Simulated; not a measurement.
# C6H16F2N2Ti: a spread of methods and bases

Aim: run C6H16F2N2Ti under a spread of inputs, and see what each costs and gives.

Computed with an electronic-structure code, Gaussian basis. Level: the settings change from run to run.

## 1. The geometry

The geometry comes from an earlier relaxation with PBE0-D4 in a triple-zeta def2 set; it is a stationary point, not always the lowest conformer.

27 atoms, charge 0, spin multiplicity 1.

Atoms are counted from 1 here; the program's logs count them from 0.

Bond lengths: C1–C2 1.518 Å, C1–H12 1.092 Å, C1–H13 1.093 Å, C1–H14 1.094 Å, C2–C3 1.521 Å, C2–N4 1.452 Å, C2–H15 1.102 Å, C3–H16 1.093 Å, C3–H17 1.093 Å, C3–H18 1.093 Å, N4–Ti5 1.874 Å, N4–H19 1.015 Å, Ti5–F6 1.774 Å, Ti5–F7 1.774 Å, Ti5–N8 1.874 Å, N8–C9 1.452 Å, N8–H20 1.015 Å, C9–C10 1.518 Å and more. Angles: C2–C1–H12 110.5°, C2–C1–H13 111.1°, C2–C1–H14 110.5°, H12–C1–H13 108.0°, H12–C1–H14 108.4°, H13–C1–H14 108.3°, C1–C2–C3 111.2°, C1–C2–N4 110.2°, C1–C2–H15 107.9°, C3–C2–N4 110.6°, C3–C2–H15 107.9°, N4–C2–H15 108.9°, C2–C3–H16 110.2°, C2–C3–H17 111.2°, C2–C3–H18 110.8°, H16–C3–H17 108.2°, H16–C3–H18 108.6°, H17–C3–H18 107.8° and more.

As a file:

```xyz
27
charge 0, multiplicity 1
C    -0.6640   -2.0753   -0.5886
C    -1.3733   -1.2501    0.4701
C    -2.7169   -1.8623    0.8362
N    -1.5435    0.1160    0.0094
Ti   -0.8028    1.1189   -1.3900
F    -1.4793    2.7406   -1.1433
F    -1.0943    0.3808   -2.9766
N     1.0647    1.1145   -1.2304
C     1.9875    1.4293   -0.1540
C     1.2633    2.1580    0.9638
C     2.6807    0.1759    0.3641
H    -0.5039   -3.0958   -0.2351
H     0.3107   -1.6469   -0.8337
H    -1.2610   -2.1175   -1.5038
H    -0.7438   -1.2468    1.3748
H    -3.3651   -1.9041   -0.0428
H    -3.2228   -1.2728    1.6057
H    -2.5885   -2.8767    1.2222
H    -2.1560    0.6487    0.6196
H     1.5444    0.7421   -2.0442
H     2.7580    2.1060   -0.5514
H     0.7798    3.0648    0.5939
H     0.4970    1.5134    1.4044
H     1.9626    2.4400    1.7532
H     3.1902   -0.3558   -0.4436
H     3.4253    0.4279    1.1239
H     1.9491   -0.5034    0.8099
```

## 2. B97M-V/def2-TZVPP

Options: charge +1, multiplicity 2, restricted open-shell orbitals, coordinates scaled by 1.05, relativity set to none.

The input, in.yaml:

```yaml
crystal:
  periodic: [false, false, false]
  atoms:
    - {symbol: C, position_ang: [-0.697218, -2.179065, -0.618040]}
    - {symbol: C, position_ang: [-1.441933, -1.312611, 0.493649]}
    - {symbol: C, position_ang: [-2.852704, -1.955444, 0.877976]}
    - {symbol: N, position_ang: [-1.620682, 0.121838, 0.009922]}
    - {symbol: Ti, position_ang: [-0.842961, 1.174871, -1.459481]}
    - {symbol: F, position_ang: [-1.553232, 2.877669, -1.200477]}
    - {symbol: F, position_ang: [-1.149016, 0.399797, -3.125438]}
    - {symbol: N, position_ang: [1.117892, 1.170266, -1.291969]}
    - {symbol: C, position_ang: [2.086875, 1.500743, -0.161718]}
    - {symbol: C, position_ang: [1.326489, 2.265887, 1.011984]}
    - {symbol: C, position_ang: [2.814690, 0.184671, 0.382312]}
    - {symbol: H, position_ang: [-0.529128, -3.250564, -0.246803]}
    - {symbol: H, position_ang: [0.326281, -1.729219, -0.875423]}
    - {symbol: H, position_ang: [-1.324027, -2.223358, -1.579027]}
    - {symbol: H, position_ang: [-0.780965, -1.309147, 1.443550]}
    - {symbol: H, position_ang: [-3.533394, -1.999354, -0.044960]}
    - {symbol: H, position_ang: [-3.383947, -1.336464, 1.686005]}
    - {symbol: H, position_ang: [-2.717897, -3.020490, 1.283312]}
    - {symbol: H, position_ang: [-2.263826, 0.681094, 0.650539]}
    - {symbol: H, position_ang: [1.621588, 0.779181, -2.146430]}
    - {symbol: H, position_ang: [2.895908, 2.211311, -0.579010]}
    - {symbol: H, position_ang: [0.818834, 3.218091, 0.623557]}
    - {symbol: H, position_ang: [0.521875, 1.589118, 1.474660]}
    - {symbol: H, position_ang: [2.060693, 2.562025, 1.840911]}
    - {symbol: H, position_ang: [3.349712, -0.373609, -0.465755]}
    - {symbol: H, position_ang: [3.596592, 0.449313, 1.180071]}
    - {symbol: H, position_ang: [2.046608, -0.528574, 0.850360]}
basis:
  gaussian: {orbitals: def2-TZVPP}
total_charge: 1
magnetization: {spin_polarized: false, initial_magnetization: 1}
hamiltonian: {xc: {name: B97M-V}, pseudopotentials: {relativity: none}}
output: {forces: true}
```

Started as:

```
> dft run in.yaml --threads 11 --pin off --events-out ev --progress --plain --max-ram 110592MiB --backend cuda --devices 0, --max-vram 75GiB
```

What it wrote, cut to the lines that bear on the results:

```text
Functional definition: B97M-V
  name "B97M-V"
  cite "Mardirossian & Head-Gordon, J. Chem. Phys. 142, 074111 (2015) doi:10.1063/1.4907719"
  cite "Becke, J. Chem. Phys. 107, 8554 (1997) doi:10.1063/1.475007"
  cite "Vydrov & Van Voorhis, J. Chem. Phys. 133, 244103 (2010) doi:10.1063/1.3521275"
  # Of w^i u^j: cxij and so on, Table III.
[...]
  gx(w, u) = cx00 + cx01*u + cx02*u^2 + (cx10 + cx11*u)*w
  gss(w, u) = css00 + css02*u^2 + css10*w + (css32*w^3 + css42*w^4)*u^2
  gos(w, u) = cos00 + cos01*u + cos03*u^3 + cos10*w + cos32*w^3*u^2
[...]
      + integral(e_c_pw_mod_opposite_spin*gos(b97_w_opposite, b97_u_opposite)) + vv10(b, c)
3078 factors; their error is unknown
[...]
mean field -38007.01116210 eV, -1396.7318981299 hartree, gradient 2.4e-5 eV, S^2 0.750000; 5 other end points of the search recorded, 0 dependent functions left out
[...]
reference -38007.01126556 eV, -1396.7319019317 hartree; 53, 52 occupied and 545, 546 virtual orbitals, 3078 factors
Total energy: -38007.01126556 eV, -1396.7319019317 hartree
Atom 0 at    -0.697218    -2.179065    -0.618040 Å, force    -0.124934     0.187170    -0.067699 eV/Å
Atom 1 at    -1.441933    -1.312611     0.493649 Å, force    -0.144564    -0.519114    -0.563244 eV/Å
Atom 2 at    -2.852704    -1.955444     0.877976 Å, force    -0.381899     0.143485     0.085225 eV/Å
Atom 3 at    -1.620682     0.121838     0.009922 Å, force     0.099909    -0.625046     1.477765 eV/Å
[...]
Atom 11 at    -0.529128    -3.250564    -0.246803 Å, force    -0.293116     1.784730    -0.524140 eV/Å
Atom 12 at     0.326281    -1.729219    -0.875423 Å, force    -1.457777    -0.654185     0.395049 eV/Å
Atom 13 at    -1.324027    -2.223358    -1.579027 Å, force     0.949700     0.076664     1.521658 eV/Å
Atom 14 at    -0.780965    -1.309147     1.443550 Å, force    -1.040362     0.348876    -1.361741 eV/Å
Atom 15 at    -3.533394    -1.999354    -0.044960 Å, force     1.143375     0.067655     1.424164 eV/Å
Atom 16 at    -3.383947    -1.336464     1.686005 Å, force     0.872392    -0.957197    -1.259342 eV/Å
Atom 17 at    -2.717897    -3.020490     1.283312 Å, force    -0.051251     1.755473    -0.684664 eV/Å
Atom 18 at    -2.263826     0.681094     0.650539 Å, force     1.030256    -1.054941    -0.960180 eV/Å
Atom 19 at     1.621588     0.779181    -2.146430 Å, force    -0.691796     0.640708     1.492735 eV/Å
Atom 20 at     2.895908     2.211311    -0.579010 Å, force    -1.237728    -1.175201     0.426163 eV/Å
Atom 21 at     0.818834     3.218091     0.623557 Å, force     0.815871    -1.472149     0.584700 eV/Å
Atom 22 at     0.521875     1.589118     1.474660 Å, force     1.203708     0.943276    -0.658084 eV/Å
Atom 23 at     2.060693     2.562025     1.840911 Å, force    -1.141145    -0.535637    -1.384704 eV/Å
Atom 24 at     3.349712    -0.373609    -0.465755 Å, force    -0.833138     0.897582     1.330314 eV/Å
Atom 25 at     3.596592     0.449313     1.180071 Å, force    -1.330660    -0.185166    -1.330762 eV/Å
Atom 26 at     2.046608    -0.528574     0.850360 Å, force     1.139926     1.166627    -0.731459 eV/Å
Dipole moment:     0.552665    -0.448450     0.703381 e Å
```

Wall time 15 s (1 × H100 with 11 threads of AMD EPYC 7R13, shared host); peak host memory 2.1 GiB.

Largest force 2.943 eV/Å.

## 3. B97M-V/cc-pVTZ

Set apart from the defaults: multiplicity 3, coordinates scaled by 0.96, the search for lower states set to off.

The input, in.yaml:

```yaml
crystal:
  periodic: [false, false, false]
  atoms:
    - {symbol: C, position_ang: [-0.637456, -1.992288, -0.565065]}
    - {symbol: C, position_ang: [-1.318338, -1.200102, 0.451336]}
    - {symbol: C, position_ang: [-2.608186, -1.787835, 0.802721]}
    - {symbol: N, position_ang: [-1.481766, 0.111395, 0.009071]}
    - {symbol: Ti, position_ang: [-0.770707, 1.074168, -1.334383]}
    - {symbol: F, position_ang: [-1.420098, 2.631012, -1.097579]}
    - {symbol: F, position_ang: [-1.050529, 0.365528, -2.857543]}
    - {symbol: N, position_ang: [1.022073, 1.069957, -1.181229]}
    - {symbol: C, position_ang: [1.908000, 1.372107, -0.147857]}
    - {symbol: C, position_ang: [1.212790, 2.071668, 0.925243]}
    - {symbol: C, position_ang: [2.573431, 0.168842, 0.349543]}
    - {symbol: H, position_ang: [-0.483775, -2.971944, -0.225648]}
    - {symbol: H, position_ang: [0.298314, -1.581000, -0.800387]}
    - {symbol: H, position_ang: [-1.210539, -2.032785, -1.443682]}
    - {symbol: H, position_ang: [-0.714025, -1.196934, 1.319817]}
    - {symbol: H, position_ang: [-3.230531, -1.827980, -0.041106]}
    - {symbol: H, position_ang: [-3.093894, -1.221910, 1.541490]}
    - {symbol: H, position_ang: [-2.484934, -2.761591, 1.173314]}
    - {symbol: H, position_ang: [-2.069784, 0.622715, 0.594778]}
    - {symbol: H, position_ang: [1.482595, 0.712394, -1.962450]}
    - {symbol: H, position_ang: [2.647688, 2.021770, -0.529380]}
    - {symbol: H, position_ang: [0.748649, 2.942254, 0.570109]}
    - {symbol: H, position_ang: [0.477143, 1.452908, 1.348260]}
    - {symbol: H, position_ang: [1.884062, 2.342423, 1.683119]}
    - {symbol: H, position_ang: [3.062594, -0.341585, -0.425833]}
    - {symbol: H, position_ang: [3.288312, 0.410800, 1.078922]}
    - {symbol: H, position_ang: [1.871184, -0.483268, 0.777472]}
basis:
  gaussian: {orbitals: cc-pVTZ}
magnetization: {spin_polarized: true, initial_magnetization: 2}
hamiltonian: {xc: {name: B97M-V}}
scf: {lower_state_search: off}
```

Launched as before.

What it wrote, cut to the lines that bear on the results:

```text
Functional definition: B97M-V
  name "B97M-V"
  cite "Mardirossian & Head-Gordon, J. Chem. Phys. 142, 074111 (2015) doi:10.1063/1.4907719"
  cite "Becke, J. Chem. Phys. 107, 8554 (1997) doi:10.1063/1.475007"
  cite "Vydrov & Van Voorhis, J. Chem. Phys. 133, 244103 (2010) doi:10.1063/1.3521275"
  # Of w^i u^j: cxij and so on, Table III.
[...]
  gx(w, u) = cx00 + cx01*u + cx02*u^2 + (cx10 + cx11*u)*w
  gss(w, u) = css00 + css02*u^2 + css10*w + (css32*w^3 + css42*w^4)*u^2
  gos(w, u) = cos00 + cos01*u + cos03*u^3 + cos10*w + cos32*w^3*u^2
[...]
      + integral(e_c_pw_mod_opposite_spin*gos(b97_w_opposite, b97_u_opposite)) + vv10(b, c)
[...]
3093 factors; their error is unknown
[...]
mean field -38011.89593210 eV, -1396.9114101162 hartree, gradient 6.3e-6 eV, S^2 2.007458; 0 other end points of the search recorded, 0 dependent functions left out
reference -38011.89609077 eV, -1396.9114159473 hartree; 54, 52 occupied and 538, 540 virtual orbitals, 3093 factors
Total energy: -38011.89609077 eV, -1396.9114159473 hartree
Checks for a lower state left out: stability, starts, cluster_reference, orbital_swaps, neighbouring_geometries, increment
```

Run time: 4.6 s. Hardware: 1 × H100 with 11 threads of AMD EPYC 7R13, shared host; peak host memory 1.4 GiB.

⟨S²⟩ 2.007.

## 4. revPBE/def2-SVP

Options: unrestricted orbitals, density fitting with def2-universal-jkfit.

The input, in.yaml:

```yaml
crystal:
  periodic: [false, false, false]
  atoms:
    - {symbol: C, position_ang: [-0.664017, -2.075300, -0.588610]}
    - {symbol: C, position_ang: [-1.373269, -1.250106, 0.470142]}
    - {symbol: C, position_ang: [-2.716861, -1.862328, 0.836168]}
    - {symbol: N, position_ang: [-1.543507, 0.116036, 0.009449]}
    - {symbol: Ti, position_ang: [-0.802820, 1.118925, -1.389982]}
    - {symbol: F, position_ang: [-1.479269, 2.740638, -1.143311]}
    - {symbol: F, position_ang: [-1.094301, 0.380759, -2.976608]}
    - {symbol: N, position_ang: [1.064659, 1.114539, -1.230447]}
    - {symbol: C, position_ang: [1.987500, 1.429279, -0.154017]}
    - {symbol: C, position_ang: [1.263322, 2.157988, 0.963795]}
    - {symbol: C, position_ang: [2.680657, 0.175877, 0.364107]}
    - {symbol: H, position_ang: [-0.503932, -3.095775, -0.235050]}
    - {symbol: H, position_ang: [0.310744, -1.646875, -0.833736]}
    - {symbol: H, position_ang: [-1.260978, -2.117484, -1.503835]}
    - {symbol: H, position_ang: [-0.743776, -1.246806, 1.374809]}
    - {symbol: H, position_ang: [-3.365137, -1.904146, -0.042819]}
    - {symbol: H, position_ang: [-3.222807, -1.272823, 1.605719]}
    - {symbol: H, position_ang: [-2.588473, -2.876657, 1.222202]}
    - {symbol: H, position_ang: [-2.156024, 0.648661, 0.619561]}
    - {symbol: H, position_ang: [1.544370, 0.742077, -2.044219]}
    - {symbol: H, position_ang: [2.758008, 2.106010, -0.551438]}
    - {symbol: H, position_ang: [0.779842, 3.064848, 0.593864]}
    - {symbol: H, position_ang: [0.497024, 1.513446, 1.404438]}
    - {symbol: H, position_ang: [1.962565, 2.440024, 1.753249]}
    - {symbol: H, position_ang: [3.190202, -0.355818, -0.443576]}
    - {symbol: H, position_ang: [3.425325, 0.427917, 1.123877]}
    - {symbol: H, position_ang: [1.949150, -0.503404, 0.809867]}
basis:
  gaussian: {orbitals: def2-SVP, fitting: {mean_field: def2-universal-jkfit}}
magnetization: {spin_polarized: true, initial_magnetization: 0}
hamiltonian: {xc: {name: revPBE}}
output: {forces: true}
```

Started as:

```
> dft run in.yaml --threads 11 --pin off --events-out ev --progress --plain --max-ram 110592MiB --backend cpu
```

What it wrote, cut to the lines that bear on the results:

```text
Functional definition: revPBE
  name "revPBE"
  cite "Zhang & Yang, Phys. Rev. Lett. 80, 890 (1998) doi:10.1103/PhysRevLett.80.890"
  cite "Perdew, Burke & Ernzerhof, Phys. Rev. Lett. 77, 3865 (1996) doi:10.1103/PhysRevLett.77.3865"
[...]
1310 factors; integrals over basis functions are off by at most 2.3e-1 eV
[...]
mean field -37996.93614781 eV, -1396.3616481838 hartree, gradient 1.1e-5 eV, S^2 0.000000; 0 other end points of the search recorded, 0 dependent functions left out
[...]
reference -37996.93625804 eV, -1396.3616522346 hartree; 53, 53 occupied and 198, 198 virtual orbitals, 1310 factors
Total energy: -37996.93625804 eV, -1396.3616522346 hartree
Atom 0 at    -0.664017    -2.075300    -0.588610 Å, force     0.041875    -0.073791     0.027061 eV/Å
Atom 1 at    -1.373269    -1.250106     0.470142 Å, force    -0.086041     0.056114    -0.130439 eV/Å
[...]
Atom 17 at    -2.588473    -2.876657     1.222202 Å, force     0.015803    -0.532199     0.217493 eV/Å
Atom 18 at    -2.156024     0.648661     0.619561 Å, force    -0.353924     0.364345     0.378595 eV/Å
Atom 19 at     1.544370     0.742077    -2.044219 Å, force     0.282346    -0.238730    -0.522305 eV/Å
Atom 20 at     2.758008     2.106010    -0.551438 Å, force     0.437628     0.366649    -0.196325 eV/Å
Atom 21 at     0.779842     3.064848     0.593864 Å, force    -0.260068     0.463541    -0.155738 eV/Å
Atom 22 at     0.497024     1.513446     1.404438 Å, force    -0.385399    -0.272617     0.225730 eV/Å
Atom 23 at     1.962565     2.440024     1.753249 Å, force     0.340975     0.175864     0.437187 eV/Å
Atom 24 at     3.190202    -0.355818    -0.443576 Å, force     0.287719    -0.300302    -0.394462 eV/Å
Atom 25 at     3.425325     0.427917     1.123877 Å, force     0.414437     0.084049     0.393497 eV/Å
Atom 26 at     1.949150    -0.503404     0.809867 Å, force    -0.309452    -0.356645     0.233874 eV/Å
Dipole moment:     0.296879    -0.272336     0.406856 e Å
```

Run time: 3.3 s. Hardware: 11 threads of AMD EPYC 7R13, shared host; peak memory 0.68 GiB.

Largest force 0.640 eV/Å, dipole 2.75 D, ⟨S²⟩ 0.000.

## 5. RPA/def2-mTZVPP

This run has multiplicity 3, finite nuclei, correlated electrons set to outside_noble_gas, high accuracy.

in.yaml: that of step 4 with these lines changed.

```diff
@@ -31,5 +31,6 @@
 basis:
-  gaussian: {orbitals: def2-SVP, fitting: {mean_field: def2-universal-jkfit}}
-magnetization: {spin_polarized: true, initial_magnetization: 0}
-hamiltonian: {xc: {name: revPBE}}
-output: {forces: true}
+  gaussian: {orbitals: def2-mTZVPP, nuclear_model: gaussian}
+magnetization: {spin_polarized: true, initial_magnetization: 2}
+hamiltonian: {xc: {name: HF}}
+correlation: {method: rpa, electrons: outside_noble_gas}
+accuracy: high
```

Started as:

```
> dft run in.yaml --threads 11 --pin off --events-out ev --progress --plain --max-ram 110592MiB --backend cuda --devices 0, --max-vram 75GiB
```

What it wrote, cut to the lines that bear on the results:

```text
Functional definition: HF
  name "HF"
  cite "Fock, Z. Phys. 61, 126 (1930) doi:10.1007/BF01340294"
  parent pbe
[...]
7242 factors; integrals over basis functions are off by at most 1.8e-7 eV
[...]
mean field -37906.27133476 eV, -1393.0297777588 hartree, gradient 3.2e-8 eV, S^2 2.011361; 13 other end points of the search recorded, 0 dependent functions left out
19 core orbitals not correlated: weight in the atoms' cores, before any rotation towards them, 0.959 or more for the frozen orbitals, at most 0.064 for the correlated occupied ones
reference -37906.27133476 eV, -1393.0297777588 hartree; 35, 33 occupied and 269, 271 virtual orbitals, 7242 factors
Total energy: -37962.33273923 eV, -1395.0899963733 hartree
```

Run time: 13 s. Hardware: 1 × H100 with 11 threads of AMD EPYC 7R13, shared host; peak host memory 3.7 GiB.

⟨S²⟩ 2.011.

## 6. BHLYP/def2-SVPD

This run has charge -1, multiplicity 2, high accuracy.

in.yaml: that of step 5 with these lines changed.

```diff
@@ -31,6 +31,6 @@
 basis:
-  gaussian: {orbitals: def2-mTZVPP, nuclear_model: gaussian}
-magnetization: {spin_polarized: true, initial_magnetization: 2}
-hamiltonian: {xc: {name: HF}}
-correlation: {method: rpa, electrons: outside_noble_gas}
+  gaussian: {orbitals: def2-SVPD}
+total_charge: -1
+magnetization: {spin_polarized: true, initial_magnetization: 1}
+hamiltonian: {xc: {name: BHLYP}}
 accuracy: high
```

Launched as before.

What it wrote, cut to the lines that bear on the results:

```text
Functional definition: BHLYP
  name "BHLYP"
  cite "Becke, J. Chem. Phys. 98, 1372 (1993) doi:10.1063/1.464304"
  cite "Becke, Phys. Rev. A 38, 3098 (1988) doi:10.1103/PhysRevA.38.3098"
  cite "Lee, Yang & Parr, Phys. Rev. B 37, 785 (1988) doi:10.1103/PhysRevB.37.785"
[...]
7692 factors; integrals over basis functions are off by at most 1.4e-8 eV
[...]
mean field -37996.73726483 eV, -1396.3543393688 hartree, gradient 8.1e-8 eV, S^2 0.751913; 4 other end points of the search recorded, 0 dependent functions left out
reference -37996.73731084 eV, -1396.3543410599 hartree; 54, 53 occupied and 314, 315 virtual orbitals, 7692 factors
Total energy: -37996.73731084 eV, -1396.3543410599 hartree
```

It took 11 s on 1 × H100 with 11 threads of AMD EPYC 7R13, shared host; peak host memory 2 GiB.

⟨S²⟩ 0.752.

## 7. PBE-QIDH/6-31G

This run has multiplicity 3.

in.yaml: that of step 6 with these lines changed.

```diff
@@ -31,6 +31,4 @@
 basis:
-  gaussian: {orbitals: def2-SVPD}
-total_charge: -1
-magnetization: {spin_polarized: true, initial_magnetization: 1}
-hamiltonian: {xc: {name: BHLYP}}
-accuracy: high
+  gaussian: {orbitals: 6-31G}
+magnetization: {spin_polarized: true, initial_magnetization: 2}
+hamiltonian: {xc: {name: PBE-QIDH}}
```

Started as:

```
> dft run in.yaml --threads 11 --pin off --events-out ev --progress --plain --max-ram 110592MiB --backend cpu
```

What it wrote, cut to the lines that bear on the results:

```text
Functional definition: PBE-QIDH
  name "PBE-QIDH"
  cite "Brémond, Sancho-García, Pérez-Jiménez & Adamo, J. Chem. Phys. 141, 031101 (2014) doi:10.1063/1.4890314"
  cite "Perdew, Burke & Ernzerhof, Phys. Rev. Lett. 77, 3865 (1996) doi:10.1103/PhysRevLett.77.3865"
[...]
2092 factors; integrals over basis functions are off by at most 2.5e-4 eV
[...]
mean field -37958.74266913 eV, -1394.9580637306 hartree, gradient 8.3e-6 eV, S^2 2.008791; 6 other end points of the search recorded, 0 dependent functions left out
15 core orbitals not correlated: weight in the atoms' cores, before any rotation towards them, 1.000 or more for the frozen orbitals, at most 0.000 for the correlated occupied ones
reference -37958.74269252 eV, -1394.9580645902 hartree; 39, 37 occupied and 97, 99 virtual orbitals, 2092 factors
second order -37.85460922 eV of doubles, -0.00000000 eV of singles
Total energy: -37971.36089559 eV, -1395.4217750002 hartree
```

Wall time 17 s (11 threads of AMD EPYC 7R13, shared host); peak memory 1.1 GiB.

⟨S²⟩ 2.009.

(Continued in part 2 of 2.)
